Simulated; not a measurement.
**ZrNbO3: one candidate of a structure search**

Aim: relax a trial structure of ZrNbO3 and see where it ends.

Computed with an electronic-structure code (DFT PBE, scalar-relativistic, plane waves, PAW, unless a step's input says otherwise).

1 further run of the same task is left out (set aside as unsound or not needed).

### Step 1. The system as given

The structure is cubic, space group Pm-3m (No. 221). The conventional cell has a = 4.099 Å, b = 4.099 Å, c = 4.099 Å, α = 90.00°, β = 90.00°, γ = 90.00°. Around Zr (site symmetry m-3m) lie 6 O at 2.05 Å. Nb (site symmetry m-3m) is surrounded by 12 O at 2.90 Å. Around O (site symmetry 4/mmm) lie 2 Zr at 2.05 Å and 4 Nb at 2.90 Å.

Structure file:

```
CELL_PARAMETERS angstrom
4.09949 0.00000 0.00000
0.00000 4.09949 0.00000
0.00000 0.00000 4.09949
ATOMIC_POSITIONS crystal
Zr 0.50000 0.50000 0.50000
Nb 0.00000 0.00000 0.00000
O 0.00000 0.50000 0.50000
O 0.50000 0.00000 0.50000
O 0.50000 0.50000 0.00000
```

A structure generator made this guess: species swapped into a database cell of Ba3SbN (Pm-3m, No. 221), with O on the Ba sites, Nb on the Sb sites and Zr on the N sites. Its size is a rough estimate.

### Step 2. Probe: one point on a coarse mesh

Contents of input.yaml:

```yaml
crystal:
  lattice:
    - [4.09948697, 0.0, 0.0]
    - [0.0, 4.09948697, 0.0]
    - [0.0, 0.0, 4.09948697]
  atoms:
    - { symbol: Zr, position: [0.5, 0.5, 0.5] }
    - { symbol: Nb, position: [0.0, 0.0, 0.0] }
    - { symbol: O, position: [0.0, 0.5, 0.5] }
    - { symbol: O, position: [0.5, 0.0, 0.5] }
    - { symbol: O, position: [0.5, 0.5, 0.0] }
basis:
  ecutwfc: 420
kpoints:
  mp_grid: { grid: [4, 4, 4] }
hamiltonian:
  xc: pbe
scf:
  occupations: { method: gaussian, width: 0.1 }
  lower_state_search: "off"
output:
  forces: true
  stress: true
  eigenvalues: true
```

Run with:

```bash
$ dft run input.yaml --threads 1 --pin off --max-ram 2560MiB --backend cpu --events-out ev --progress --plain --runs-dir out
```

Standard output, cut to the lines that bear on the results:

```text
[...]
SCF converged after 7 iterations
Free energy (F): -10438.905048 eV
[...]
E sigma→0 (E₀):  -10438.887028 eV
Entropy (-TS):   -0.036040 eV (-7.208 meV/atom)
Fermi energy:    12.444376 eV
[...]
--- Forces (eV/Å), atoms counted from 1 ---
  atom   1  Zr     0.00000000     0.00000000     0.00000000
  atom   2  Nb    -0.00000000     0.00000000     0.00000000
  atom   3  O      0.00000000     0.00000000    -0.00000000
  atom   4  O      0.00000000    -0.00000000     0.00000000
  atom   5  O     -0.00000000    -0.00000000     0.00000000
[...]
--- Stress (GPa, compression-positive) ---
       -1.393441       0.000000       0.000000
       -0.000000      -1.393441       0.000000
        0.000000      -0.000000      -1.393441
  P = ⅓ Tr σ = -1.3934 GPa (-13.934 kbar)
--- Band table (eV; the first three rows and the last of 10) ---
  k-point 0: bands = ["-43.9348", "-36.9177", "-19.9494", "-19.9494", "-19.9494", "-15.1663", "-15.1663", "-15.1663", "-7.1967", "-6.7719", "-6.7719", "7.5366", "7.5366", "7.5366", "8.5100", "8.5100", "8.5100", "9.2391", "9.2391", "9.2391", "11.3973", "11.3973", "11.7233", "11.7233", [...]
[...]
```

Run time: 3.1 s. Hardware: 1 thread of Intel Xeon at 2.50GHz (Skylake/Cascade Lake), shared host; peak memory 0.35 GiB.

From the probe: pressure -1.4 GPa, largest force 0.00 eV/Å, gap on this mesh none (metal). The relaxation goes to the converged mesh at once.

(Continued in part 2 of 3.)
